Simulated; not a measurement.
# CH₃ClO₂Si: one molecule under many settings, part 2 of 2

Gaussian basis; the settings change from run to run. Earlier steps stand in the parts before.

## 9. wB97M-V/cc-pVTZ

This run has unrestricted orbitals, coordinates scaled by 1.05, high accuracy.

File in.yaml:

```yaml
crystal:
  periodic: [false, false, false]
  atoms:
    - {symbol: O, position_ang: [-0.452694, 1.652756, 1.046588]}
    - {symbol: Si, position_ang: [0.401662, 0.318421, 0.428019]}
    - {symbol: Cl, position_ang: [2.105593, 0.090751, 1.663804]}
    - {symbol: C, position_ang: [-0.266742, -1.079410, -0.631994]}
    - {symbol: O, position_ang: [0.567750, 0.123530, -1.264923]}
    - {symbol: H, position_ang: [-1.197312, 2.017904, 0.473286]}
    - {symbol: H, position_ang: [-1.337264, -1.106031, -1.029932]}
    - {symbol: H, position_ang: [0.275818, -2.077876, -0.743542]}
basis:
  gaussian: {orbitals: cc-pVTZ}
magnetization: {spin_polarized: true, initial_magnetization: 0}
hamiltonian: {xc: {name: wB97M-V}}
accuracy: high
```

On the command line:

```
$ dft run in.yaml --threads 2 --pin off --events-out ev --progress --plain --max-ram 4352MiB
```

Log:

```text
Functional definition: wB97M-V
  name "wB97M-V"
  cite "Mardirossian & Head-Gordon, J. Chem. Phys. 144, 214110 (2016) doi:10.1063/1.4952647"
  cite "Becke, J. Chem. Phys. 107, 8554 (1997) doi:10.1063/1.475007"
  cite "Vydrov & Van Voorhis, J. Chem. Phys. 133, 244103 (2010) doi:10.1063/1.3521275"
  # Of w^i u^j: cxij and so on, Table III.
  parameter omega = 0.3/bohr
  parameter cx = 0.15
  parameter cx01 = 1.007
  parameter cx10 = 0.259
  parameter css00 = 0.443
  parameter css04 = -1.437
  parameter css10 = -4.535
  parameter css20 = -3.390
  parameter css43 = 4.278
  parameter cos00 = 1.000
  parameter cos10 = 1.358
  parameter cos20 = 2.924
  parameter cos21 = -8.812
  parameter cos60 = -1.390
  parameter cos61 = 9.142
  parameter b = 6.0
  parameter c = 0.01
  gx(w, u) = 1 - cx + cx01*u + cx10*w
  gss(w, u) = css00 + css04*u^4 + css10*w + css20*w^2 + css43*w^4*u^3
  gos(w, u) = cos00 + cos10*w + (cos20 + cos21*u)*w^2 + (cos60 + cos61*u)*w^6
  exchange = spin_sum(e_x_unif_sr(omega)*gx(b97_w, b97_u_x)) + cx*exact_x_sr(omega) + exact_x_lr(omega)
  correlation = spin_sum(e_c_pw_mod_same_spin*gss(b97_w, b97_u_same))
      + integral(e_c_pw_mod_opposite_spin*gos(b97_w_opposite, b97_u_opposite)) + vv10(b, c)
3478 factors; integrals over basis functions are off by at most 3.8e-9 eV
446 factors; integrals over basis functions are off by at most 1.9e-9 eV
mean field evaluation 1: about -25575.9147 eV, gradient 4.2e1 eV
mean field evaluation 2: about -25573.5554 eV, gradient 5.2e1 eV
mean field evaluation 4: about -25582.1063 eV, gradient 2.3e0 eV
mean field evaluation 8: about -25582.2438 eV, gradient 2.3e-1 eV
mean field evaluation 16: about -25582.2441 eV, gradient 1.6e-4 eV
mean field -25582.24410935 eV, -940.1301307507 hartree, gradient 4.1e-8 eV, S^2 0.000000; 0 other end points of the search recorded, 0 dependent functions left out
reference -25582.24411390 eV, -940.1301309180 hartree; 28, 28 occupied and 172, 172 virtual orbitals, 3478 factors
Total energy: -25582.24411390 eV, -940.1301309180 hartree
```

Run time: 90 s. Hardware: 2 threads of Arm Neoverse V2, shared host; peak memory 2.1 GiB.

⟨S²⟩ 0.000.

## 10. wB97M-V/cc-pVDZ

This run has charge +1, multiplicity 2, atoms shaken by 0.03 Å, finite nuclei, a point charge of 2.00 e beside it, high accuracy.

File in.yaml:

```yaml
crystal:
  periodic: [false, false, false]
  atoms:
    - {symbol: O, position_ang: [-0.461528, 1.583792, 0.983231]}
    - {symbol: Si, position_ang: [0.442729, 0.336810, 0.418489]}
    - {symbol: Cl, position_ang: [2.017678, 0.123749, 1.593028]}
    - {symbol: C, position_ang: [-0.275013, -1.050346, -0.590124]}
    - {symbol: O, position_ang: [0.515594, 0.082864, -1.193448]}
    - {symbol: H, position_ang: [-1.130802, 1.898681, 0.446651]}
    - {symbol: H, position_ang: [-1.246369, -1.050128, -0.958798]}
    - {symbol: H, position_ang: [0.242315, -1.994994, -0.717160]}
basis:
  gaussian: {orbitals: cc-pVDZ, nuclear_model: gaussian, point_charges: [{charge: 2.00, position_ang: [6.943, 0.566, 0.068]}]}
total_charge: 1
magnetization: {spin_polarized: true, initial_magnetization: 1}
hamiltonian: {xc: {name: wB97M-V}}
accuracy: high
```

The command is unchanged.

Log:

```text
Functional definition: wB97M-V
  name "wB97M-V"
  cite "Mardirossian & Head-Gordon, J. Chem. Phys. 144, 214110 (2016) doi:10.1063/1.4952647"
  cite "Becke, J. Chem. Phys. 107, 8554 (1997) doi:10.1063/1.475007"
  cite "Vydrov & Van Voorhis, J. Chem. Phys. 133, 244103 (2010) doi:10.1063/1.3521275"
  # Of w^i u^j: cxij and so on, Table III.
  parameter omega = 0.3/bohr
  parameter cx = 0.15
  parameter cx01 = 1.007
  parameter cx10 = 0.259
  parameter css00 = 0.443
  parameter css04 = -1.437
  parameter css10 = -4.535
  parameter css20 = -3.390
  parameter css43 = 4.278
  parameter cos00 = 1.000
  parameter cos10 = 1.358
  parameter cos20 = 2.924
  parameter cos21 = -8.812
  parameter cos60 = -1.390
  parameter cos61 = 9.142
  parameter b = 6.0
  parameter c = 0.01
  gx(w, u) = 1 - cx + cx01*u + cx10*w
  gss(w, u) = css00 + css04*u^4 + css10*w + css20*w^2 + css43*w^4*u^3
  gos(w, u) = cos00 + cos10*w + (cos20 + cos21*u)*w^2 + (cos60 + cos61*u)*w^6
  exchange = spin_sum(e_x_unif_sr(omega)*gx(b97_w, b97_u_x)) + cx*exact_x_sr(omega) + exact_x_lr(omega)
  correlation = spin_sum(e_c_pw_mod_same_spin*gss(b97_w, b97_u_same))
      + integral(e_c_pw_mod_opposite_spin*gos(b97_w_opposite, b97_u_opposite)) + vv10(b, c)
2113 factors; integrals over basis functions are off by at most 3.6e-9 eV
371 factors; integrals over basis functions are off by at most 2.2e-9 eV
mean field evaluation 1: about -25556.2631 eV, gradient 5.0e1 eV
mean field evaluation 2: about -25551.4665 eV, gradient 6.3e1 eV
mean field evaluation 4: about -25565.4030 eV, gradient 2.1e0 eV
mean field evaluation 8: about -25565.5858 eV, gradient 1.6e-1 eV
mean field evaluation 16: about -25565.5865 eV, gradient 3.0e-3 eV
mean field evaluation 32: about -25565.5865 eV, gradient 3.3e-6 eV
mean field -25565.58649497 eV, -939.5179747131 hartree, gradient 9.8e-8 eV, S^2 0.754132; 2 other end points of the search recorded, 0 dependent functions left out
reference -25565.58649889 eV, -939.5179748575 hartree; 28, 27 occupied and 65, 66 virtual orbitals, 2113 factors
Total energy: -25565.58649889 eV, -939.5179748575 hartree
```

Run time: 77 s. Hardware: 2 threads of Arm Neoverse V2, shared host; peak memory 1.2 GiB.

⟨S²⟩ 0.754.

## 11. All runs side by side

```
                level  charge  multiplicity              geometry  functions  energy (eV)     time
        B3LYP/pcseg-2       0             1               relaxed        200   -25586.826    4.9 s
  r2SCAN/ANO-RCC-VTZP       0             1               relaxed        200   -25640.344  4.1 min
   LC-wPBE/def2-TZVPD       0             1               relaxed        233   -25628.521      7 s
    BHLYP/def2-mTZVPP       0             3               relaxed        136   -25576.235    7.5 s
    wB97X-V/6-31++G**       0             1               relaxed        121   -25576.781      9 s
        wB97X/cc-pVDZ       0             1               relaxed         93   -25580.524    4.4 s
B2GP-PLYP/def2-mTZVPP       0             1                shaken        136   -25569.666    3.2 s
      wB97M-V/cc-pVTZ       0             1                scaled        200   -25582.244     90 s
      wB97M-V/cc-pVDZ       1             2  shaken, point charge         93   -25565.586     77 s
```

## 12. Outcome

The summary covers parts 1 to 2.

| quantity | value |
| --- | --- |
| runs | 9 |
| quickest | B2GP-PLYP/def2-mTZVPP, 3.2 s |
| slowest | r2SCAN/ANO-RCC-VTZP, 4.1 min |
| spread of total energies, same state and geometry | 63.6 eV |
| dipole, same state and geometry | 2.06 to 2.50 D |

r2SCAN/ANO-RCC-VTZP took 76 times as long as B2GP-PLYP/def2-mTZVPP. The jobs differ in tasks and options as well as level. The totals spread over 64 eV; they can't be compared across methods or bases. Some of these runs are scalar-relativistic and others not, which shifts the totals of all-electron atoms past neon by eV; core potentials, where a basis has them, take the core out of the total altogether. At the PBE0-D4/def2-TZVP geometry and in the same state, runs without warnings or point charges leave forces up to 1.33 eV/Å (wB97X/cc-pVDZ). At that geometry and state the dipole changes by 21 % between the lowest and highest value.
